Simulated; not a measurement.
# CO on Cu (Copper) (110), part 3 of 4

Aim: for Cu (Copper), prepare the clean (110) slab, then compare the adsorption sites of CO.

DFT PBE+D3(BJ), scalar-relativistic, plane waves, PAW. Earlier steps stand in the parts before.

### 5 CO at the bridge (Cu-Cu) site

input.yaml

```yaml
crystal:
  lattice:
    - [5.0393684011, 0.0, 0.0]
    - [0.0, 3.5633715693, 0.0]
    - [0.0, 0.0, 26.4492105014]
  atoms:
    - { symbol: Cu, position: [0.25, 0.5, 0.3213706511] }
    - { symbol: Cu, position: [0.75, 0.5, 0.3213706511] }
    - { symbol: Cu, position: [0.5, 0.0, 0.3690031542] }
    - { symbol: Cu, position: [0.0, 0.0, 0.3690031542] }
    - { symbol: Cu, position: [0.75, 0.5, 0.4166356572] }
    - { symbol: Cu, position: [0.25, 0.5, 0.4166356572] }
    - { symbol: Cu, position: [0.0, 0.0, 0.4642654849] }
    - { symbol: Cu, position: [0.5, 0.0, 0.4642654849] }
    - { symbol: Cu, position: [0.25, 0.5, 0.5140753009] }
    - { symbol: Cu, position: [0.75, 0.5, 0.5140753009] }
    - { symbol: Cu, position: [0.5, 0.0, 0.5583676993] }
    - { symbol: Cu, position: [0.0, 0.0, 0.5583676993] }
    - { symbol: C, position: [0.5, 0.5, 0.6029815073] }
    - { symbol: O, position: [0.5, 0.5, 0.646461066] }
basis:
  ecutwfc: 420
kpoints:
  mp_grid: { grid: [6, 8, 1] }
hamiltonian:
  xc: pbe
  dispersion: d3bj
scf:
  occupations: { method: gaussian, width: 0.1 }
output:
  forces: true
  eigenvalues: true
  write_density: true
  write_potential: true
  elf: true
  volumetric_format: npy
relax:
  adjacent_minimum: "off"
  f_tol: 0.03
  max_steps: 70
  constraints: [{ sites: [0, 1, 2, 3, 4, 5] }]
efield:
  axis: 3
  dipole_correction: true
```

Started as:

```sh
> dft run input.yaml --threads 4 --pin off --max-ram 10240MiB --backend cpu --events-out ev --progress --plain --runs-dir out
```

Standard output:

```text
Warning: RAYON_NUM_THREADS=4 ignored (pool sized by the plan → 4); use --threads N
Engine: dft, x86_64-unknown-linux-gnu
Pseudopotentials: kind: paw
Pseudopotential: Cu, paw, valence charge 19, recommended cutoff 420 eV (normal), Cu.paw
Pseudopotential: C, paw, valence charge 4, recommended cutoff 420 eV (normal), C.paw
Pseudopotential: O, paw, valence charge 6, recommended cutoff 420 eV (normal), O.paw
Functional definition: PBE
  parameter kappa = 0.804
  parameter beta = 0.06672455060314922
  exchange = pbe_x(kappa = kappa, mu = beta*pi^2/3)
  correlation = pbe_c(beta = beta)
Crystal: 14 atoms, lattice volume = 474.952 Å³
Basis set: ecut = 420 eV, 9263 PW (Γ), exchange–correlation on 72×48×360 points (8 copies of the dense FFT grid, shifted against one another)
Bands: 143, of which v1, the nominal top of the filled ones, is band 119 counted from 1 (118 counted from 0)
Symmetry: 4 space group operations
Space group: Pmm2 (ITA 25), of the structure as read, at distance tolerance 7.8e-5 Å
k-points: 20 of 48
Non-local potential: Cu, projectors of the file, l = 0: 3, l = 1: 2, l = 2: 3, l = 3: 1
Non-local potential: C, projectors of the file, l = 0: 2, l = 1: 2, l = 2: 1
Non-local potential: O, projectors of the file, l = 0: 2, l = 1: 2, l = 2: 1
PAW form: soft (Blöchl's): semilocal exchange-correlation on the pseudo side does not see the compensation charge
PAW one-centre angular grid: Cu, 590 points (default); XC on 64 Gauss nodes
PAW one-centre angular grid: C, 110 points (default); XC on 64 Gauss nodes
PAW one-centre angular grid: O, 110 points (default); XC on 64 Gauss nodes
Initial density: superposition of atomic densities (neutral atoms: chi_scale 0, normalization atom), corrected by the library's trained network
Initial wavefunctions: pseudopotential atomic-orbital guess
Functional: x = pbe(κ = 0.804, μ = 0.2195149727645171), c = pbe(β = 0.06672455060314922)
SCF iter   1: F=—  HF=-80320.803899 eV  |F-HF|=—  |Δ(HF+E_count)|=         —  Δρ=3.58e-3  dr2=1.39e-1  ethr=1.77e-3  p=-0.091 e·Å  D=-3.48e-2 V/Å  ΔV_dip=0.92 eV  dr2_dipole=1.57e-3  V_vac-E_F(+/−)=5.12/4.20 eV  ⟨swp⟩=8.0  Hψ=12668  notcnv=0  defer=137
efield: sawtooth ramp at fractional position 0.9339 (placed from the atoms, in the widest stretch of the axis that holds none; the zero of the levels goes with the place), width 0.1000; the density the first Hamiltonian is built on has a dipole p = -0.091 e·Å; the dipole correction subtracts the counter field D = -3.48e-2 V/Å, which shifts the + side's vacuum level by +0.92 eV against the − side's; the planar-averaged density in the ramp window peaks in size at 1.2e-5 e/Å³
preconditioner: auto → LDOS  [metal: Δε(μ)=0.006 eV  Ē_g=8.487 eV  σ=0.100 eV  W_gap=0.03  n_scr=120 (ndim 8)  ℏωp=20.3 eV  f_vac=0.630  D(μ)=4.46/eV (n_scr^D=16)  β→1.0]
SCF iter   2: F=—  HF=-80320.821933 eV  |F-HF|=—  |Δ(HF+E_count)|=   1.80e-2  Δρ=4.73e-3  dr2=7.65e-2  ethr=5.84e-5  p=-0.067 e·Å  D=-2.55e-2 V/Å  ΔV_dip=0.67 eV  dr2_dipole=9.89e-4  V_vac-E_F(+/−)=5.06/4.38 eV  ⟨swp⟩=2.0  Hψ=4858  notcnv=0  defer=312
SCF iter   3: F=—  HF=-80320.811771 eV  |F-HF|=—  |Δ(HF+E_count)|=   1.02e-2  Δρ=2.15e-3  dr2=1.30e-2  ethr=3.21e-5  p=-0.072 e·Å  D=-2.74e-2 V/Å  ΔV_dip=0.72 eV  dr2_dipole=3.59e-4  V_vac-E_F(+/−)=5.07/4.35 eV  ⟨swp⟩=2.0  Hψ=4433  notcnv=0  defer=312
SCF iter   4: F=—  HF=-80320.809121 eV  |F-HF|=—  |Δ(HF+E_count)|=   2.65e-3  Δρ=6.79e-4  dr2=2.35e-3  ethr=5.45e-6  p=-0.073 e·Å  D=-2.79e-2 V/Å  ΔV_dip=0.74 eV  dr2_dipole=2.70e-5  V_vac-E_F(+/−)=5.07/4.33 eV  ⟨swp⟩=3.1  Hψ=5190  notcnv=0  defer=312
SCF iter   5: F=—  HF=-80320.809054 eV  |F-HF|=—  |Δ(HF+E_count)|=   6.69e-5  Δρ=4.13e-4  dr2=5.91e-4  ethr=9.88e-7  p=-0.072 e·Å  D=-2.76e-2 V/Å  ΔV_dip=0.73 eV  dr2_dipole=1.69e-6  V_vac-E_F(+/−)=5.07/4.34 eV  ⟨swp⟩=2.5  Hψ=4561  notcnv=0  defer=312
SCF iter   6: F=—  HF=-80320.809027 eV  |F-HF|=—  |Δ(HF+E_count)|=   2.72e-5  Δρ=7.34e-5  dr2=2.84e-5  ethr=2.48e-7  p=-0.072 e·Å  D=-2.75e-2 V/Å  ΔV_dip=0.73 eV  dr2_dipole=2.70e-7  V_vac-E_F(+/−)=5.06/4.34 eV  ⟨swp⟩=2.0  Hψ=3819  notcnv=0  defer=312
SCF iter   7: F=-80320.809048 eV  HF=-80320.809052 eV  |F-HF|=3.83e-6  |Δ(HF+E_count)|=   2.51e-5  Δρ=6.37e-5  dr2=1.59e-5  ethr=9.45e-9  p=-0.072 e·Å  D=-2.75e-2 V/Å  ΔV_dip=0.73 eV  dr2_dipole=8.36e-8  V_vac-E_F(+/−)=5.06/4.34 eV  ⟨swp⟩=24.6  Hψ=33460  notcnv=0
SCF 1 converged in 7 iterations: F = -80320.809048 eV  dr2 = 1.59e-5
relax step   1: F+E_penalty+E_count = -80320.80904843 eV  Δ(F+E_penalty+E_count) = +0.000e0 eV  max|allowed force component| = 2.124e0 eV/Å  Δτ_max = 0.0000 Å  (7 SCF iters, dr2 threshold 2.25e-5 eV, accepted)
[... 13 lines left out ...]
relax step   2: F+E_penalty+E_count = -80320.84583893 eV  Δ(F+E_penalty+E_count) = -3.679e-2 eV  max|allowed force component| = 5.281e-1 eV/Å  Δτ_max = 0.0166 Å  (6 SCF iters, dr2 threshold 1.00e-4 eV, accepted)
[... 11 lines left out ...]
relax step   3: F+E_penalty+E_count = -80320.86495829 eV  Δ(F+E_penalty+E_count) = -1.912e-2 eV  max|allowed force component| = 1.329e-1 eV/Å  Δτ_max = 0.0353 Å  (8 SCF iters, dr2 threshold 1.74e-5 eV, accepted)
[... 10 lines left out ...]
relax step   4: F+E_penalty+E_count = -80320.86658205 eV  Δ(F+E_penalty+E_count) = -1.624e-3 eV  max|allowed force component| = 5.351e-2 eV/Å  Δτ_max = 0.0238 Å  (7 SCF iters, dr2 threshold 1.10e-6 eV, accepted)
[... 9 lines left out ...]
relax step   5: F+E_penalty+E_count = -80320.86662186 eV  Δ(F+E_penalty+E_count) = -3.981e-5 eV  max|allowed force component| = 2.598e-3 eV/Å  Δτ_max = 0.0029 Å  (6 SCF iters, accepted)
WARN: The output density's exchange-correlation potential varies sharply where the density is thin. Do not read a vacuum level from v_tot or v_xc, or from such a field of the output density. On a cell that repeats whose density bears no net charge and no dipole along the vacuum's axis use v_es (v_loc + v_h of the components); under efield.dipole_correction with no amplitude use v_es + v_field, which holds any external_charges[].barrier, or the levels of the report's work_function block, which leave it out; under a non-zero efield.amplitude the vacuum is tilted and has no level; on a cell that repeats and bears such a dipole with no correction it is tilted too, and efield.dipole_correction with no amplitude gives each side of its ramp a level where efield: is served; in a cell that repeats whose density bears a net charge (total_charge, or a fill off its count) it is curved and has none; of a slab under crystal.periodic whose density bears no net charge use v_es, which has a level on each side, short of where the two are joined; of another it falls or rises all the way out and has none; of a slab beside external_charges read slab_vacuum_level instead, which it has where they leave it neutral. The grid or the basis barely resolves most such structure, and the values can differ between equally converged runs; as a rule a tighter scf.convergence.dr2_threshold does not remove it. Where the density itself ripples (under the LDA too) a higher basis.ecutwfc lessens it. The files hold the spikes' plane waves up to the density's cutoff. Files: v_tot_of_output_density and the like, and their columns of v_z.tsv (output.write_potential); v_xc_of_output_density and the like, and their columns of v_comp_z.tsv (output.write_potential_components). Measured: with its Gaussian average of σ = 0.25 Å subtracted twice, the exchange-correlation potential is over 0.1 eV at 148 of the grid points where the equally averaged density (valence and model cores) is under 1e-3 e/Å³, and 0.583 eV at the most among them, at an averaged density of 9.4e-4 e/Å³. The input density's (outcome.potential() and, of a run that writes arrays, v_tot and v_xc) is over 0.1 eV, so measured, at 426 points of its own thin density, 0.580 eV at the most. See output.write_potential in the manual, Limitations
SCF converged after 6 iterations
Free energy (F): -80320.866622 eV
Harris-Foulkes:  -80320.866622 eV  (|F-HF|=1.01e-7)
Internal energy: -80320.843331 eV  (E = F + TS)
E sigma→0 (E₀):  -80320.854976 eV
Entropy (-TS):   -0.023291 eV (-1.664 meV/atom)
Fermi energy:    2.113440 eV
Dipole field:    D = -0.036137 V/Å  (p = -0.094852 e·Å, saw-weighted, corrected)
Work function:   Φ+ = 5.2893 eV   Φ− = 4.3335 eV
Levels:          The Fermi level and band energies are counted from a zero that moves with the ramp; work functions are not
--- Per-component energies (eV) ---
  E_band       = -7730.793979
  E_kinetic    = 3857.790045
  E_local      = -656315.051132  (includes V_loc(G=0)·N_el)
  E_nonlocal   = 4766.067097
  E_hartree    = 323490.772890
  E_xc         = -1189.591449
  E_vxc        = -1530.911028  (∫ρ·V_xc dr)
  E_paw        = -20221.271488  (= ΣΔE_a)
  E_vpaw       = -5482.183792  (= ΣTr[D̂ρ^β])
  E_aug_tail   = 0.005597  (compensation charges beyond the density's cutoff)
  E_efield     = 0.001714  (sawtooth field / dipole correction)
  E_vefield    = -8.074898  (∫n·V_field dr)
  E_ewald      = 265295.930374
  E_disp       = -5.496980  (pairwise vdW)
  E_smearing   = -0.023291  (= −TS)
  E_closure    = -0.000000  (closes the sum)
  Σ components = -80320.866622   (vs F -80320.866622, Δ=0.00e0)
--- Forces (eV/Å), atoms counted from 1 ---
  atom   1  Cu     0.03174965     0.00000000     0.25613164
  atom   2  Cu    -0.03174965     0.00000000     0.25613164
  atom   3  Cu     0.00000000     0.00000000    -0.38192104
  atom   4  Cu     0.00000000     0.00000000    -0.32050621
  atom   5  Cu     0.01028025     0.00000000     0.09564389
  atom   6  Cu    -0.01028025     0.00000000     0.09564389
  atom   7  Cu     0.00000000     0.00000000     0.00025843
  atom   8  Cu     0.00000000     0.00000000    -0.00001761
  atom   9  Cu     0.00006971     0.00000000    -0.00048906
  atom  10  Cu    -0.00006971     0.00000000    -0.00048906
  atom  11  Cu     0.00000000     0.00000000    -0.00070570
  atom  12  Cu     0.00000000     0.00000000    -0.00114667
  atom  13  C      0.00000000     0.00000000     0.00259838
  atom  14  O      0.00000000     0.00000000    -0.00114972
  max |Σ_I F_I| component: 1.72e-5 eV/Å
--- Band table (eV; the first three rows and the last of 20) ---
  k-point 0: bands = ["-111.0402", "-110.5881", "-110.5785", "-110.5329", "-110.5270", "-110.5009", "-110.4935", "-110.4881", "-110.4869", "-110.0990", "-109.9607", "-109.9551", "-68.4949", "-68.3665", "-68.3611", "-67.9868", "-67.9834", "-67.9789", "-67.9761", "-67.9547", "-67.9386", "-67.9183", "-67.9137", "-67.9080", "-67.9045", "-67.9027", "-67.8896", "-67.8805", "-67.8750", "-67.8732", "-67.8721", "-67.8711", "-67.8651", "-67.8579", "-67.8527", "-67.8510", "-67.8440", "-67.8261", "-67.8250", "-67.5176", "-67.4748", "-67.4630", "-67.4350", "-67.3690", "-67.3275", "-67.3233", "-67.3069", "-67.3004", "-21.4819", "-8.0920", "-6.9260", "-5.6815", "-4.6280", "-4.5468", "-4.5443", "-3.1430", "-2.9039", "-2.8396", "-2.7353", "-2.6819", "-2.5792", "-2.3752", "-2.3689", "-2.3326", "-2.2379", "-2.0102", "-1.9521", "-1.9134", "-1.7660", "-1.7063", "-1.5799", "-1.5234", "-1.4602", "-1.3867", "-1.2275", "-1.1663", "-1.1370", "-1.1047", "-1.0861", "-0.9905", "-0.9512", "-0.9003", "-0.7086", "-0.6662", "-0.6371", "-0.6045", "-0.4812", "-0.4767", "-0.3800", "-0.3402", "-0.3071", "-0.2795", "-0.2360", "-0.1377", "-0.0624", "-0.0417", "-0.0260", "0.0659", "0.1146", "0.1610", "0.2168", "0.2568", "0.2708", "0.2784", "0.3621", "0.4115", "0.4590", "0.4647", "0.4959", "0.5296", "0.5655", "0.5777", "0.6154", "0.6595", "0.7132", "0.9398", "1.8996", "1.9590", "2.2714", "2.2955", "2.7688", "2.9433", "3.5822", "3.5832", "4.2784", "5.0478", "5.7989", "6.2546", "6.6408", "7.1838", "7.3010", "7.3101", "7.5038", "8.6539", "8.7216", "9.0983", "9.8753", "10.1005", "10.3965", "10.7064", "10.8258", "11.0528", "11.1249"]
[... 3 lines left out ...]
--- Relaxed structure (5 steps of the walk, 5 accepted, 0 SCFs on fresh bases) ---
  F+E_penalty+E_count = -80320.86662186 eV   max|allowed force component| = 2.598e-3 eV/Å
  atoms:
    - { symbol: Cu, position: [0.25, 0.5, 0.3213706511] }
    - { symbol: Cu, position: [0.7500000000000001, 0.5, 0.3213706511] }
    - { symbol: Cu, position: [0.5, 0.0, 0.36900315420000007] }
    - { symbol: Cu, position: [0.0, 0.0, 0.36900315420000007] }
    - { symbol: Cu, position: [0.7500000000000001, 0.5, 0.4166356572] }
    - { symbol: Cu, position: [0.25, 0.5, 0.4166356572] }
    - { symbol: Cu, position: [0.0, 0.0, 0.46401054124312735] }
    - { symbol: Cu, position: [0.5, 0.0, 0.4645236723879144] }
    - { symbol: Cu, position: [0.2487664091819407, 0.5, 0.5125172238917017] }
    - { symbol: Cu, position: [0.7512335908180594, 0.5, 0.5125172238917017] }
    - { symbol: Cu, position: [0.5, 0.0, 0.561217002331854] }
    - { symbol: Cu, position: [0.0, 0.0, 0.5567355888851708] }
    - { symbol: C, position: [0.5, 0.5, 0.6028778277014625] }
    - { symbol: O, position: [0.5, 0.5, 0.6472289100237142] }
```

It took 3.2 min on 4 threads of Oxide Virtual Turin-like (Zen 5), shared host; peak memory 2.1 GiB.

The steps of the relaxation:

| step | energy from step 1 (eV/cell) | largest force component (eV/Å) |
| --- | --- | --- |
| 1 | 0.0000 | 2.1240 |
| 2 | -0.0368 | 0.5281 |
| 3 | -0.0559 | 0.1329 |
| 4 | -0.0575 | 0.0535 |
| 5 | -0.0576 | 0.0026 |

Step 1 is the start.

Read from this run: work function 5.29 eV (top face), 4.33 eV (bottom face); dipole along +c -0.095 e·Å per cell.

Density in a lattice plane of the grid's cell (edges 5.04 and 26.45 Å, at 0.500 of the third edge), which holds Cu and C and O.

Values in e/Å³, 12 rows by 6 columns:
```
 0.00  0.00  0.00  0.00  0.00  0.00
 0.00  0.00  0.00  0.00  0.00  0.00
 0.00  0.00  0.00  0.00  0.00  0.00
 0.00  0.01  0.26  3.03  0.26  0.01
 0.05  0.05  0.29  1.47  0.29  0.05
 0.27  7.77  7.26  0.27  7.26  7.77
 0.32 15.24 15.24  0.32 15.24 15.24
 0.27  7.97  7.97  0.27  7.97  7.97
 0.01  0.01  0.01  0.01  0.01  0.01
 0.00  0.00  0.00  0.00  0.00  0.00
 0.00  0.00  0.00  0.00  0.00  0.00
 0.00  0.00  0.00  0.00  0.00  0.00
```
Columns run along the first of these edges and rows up along the second, over one cell in 6 and 12 even steps from the bottom left corner. Atoms in the plane (fractional): Cu at (0.25, 0.32), Cu at (0.75, 0.32), Cu at (0.75, 0.42), Cu at (0.25, 0.42), Cu at (0.25, 0.51), Cu at (0.75, 0.51), C at (0.50, 0.60), O at (0.50, 0.65).

ELF in the same plane.

Ten even steps from ' ' (0.00) to '@' (0.73):
```
            
            
            
            
            
    ::++::  
    @@++@@  
    %%..%%  
==::......::
--====--====
--::::--::::
------------
--::::--::::
------------
............
            
            
            
            
            
```
Columns run along the first of these edges and rows up along the second, over one cell in 6 and 20 even steps from the bottom left corner. Atoms in the plane (fractional): Cu at (0.25, 0.32), Cu at (0.75, 0.32), Cu at (0.75, 0.42), Cu at (0.25, 0.42), Cu at (0.25, 0.51), Cu at (0.75, 0.51), C at (0.50, 0.60), O at (0.50, 0.65).

Both are smooth fields of the valence electrons: close to the nuclei they are not physical.

Maxima of ELF outside the ion cores: 0.90 beside O, off the lines to its neighbours, 0.6 Å from O; 0.89 in the shell around C, 0.6 Å from C; 0.86 on the C–O line, 0.6 Å from C.

[end of part 3 of 4]
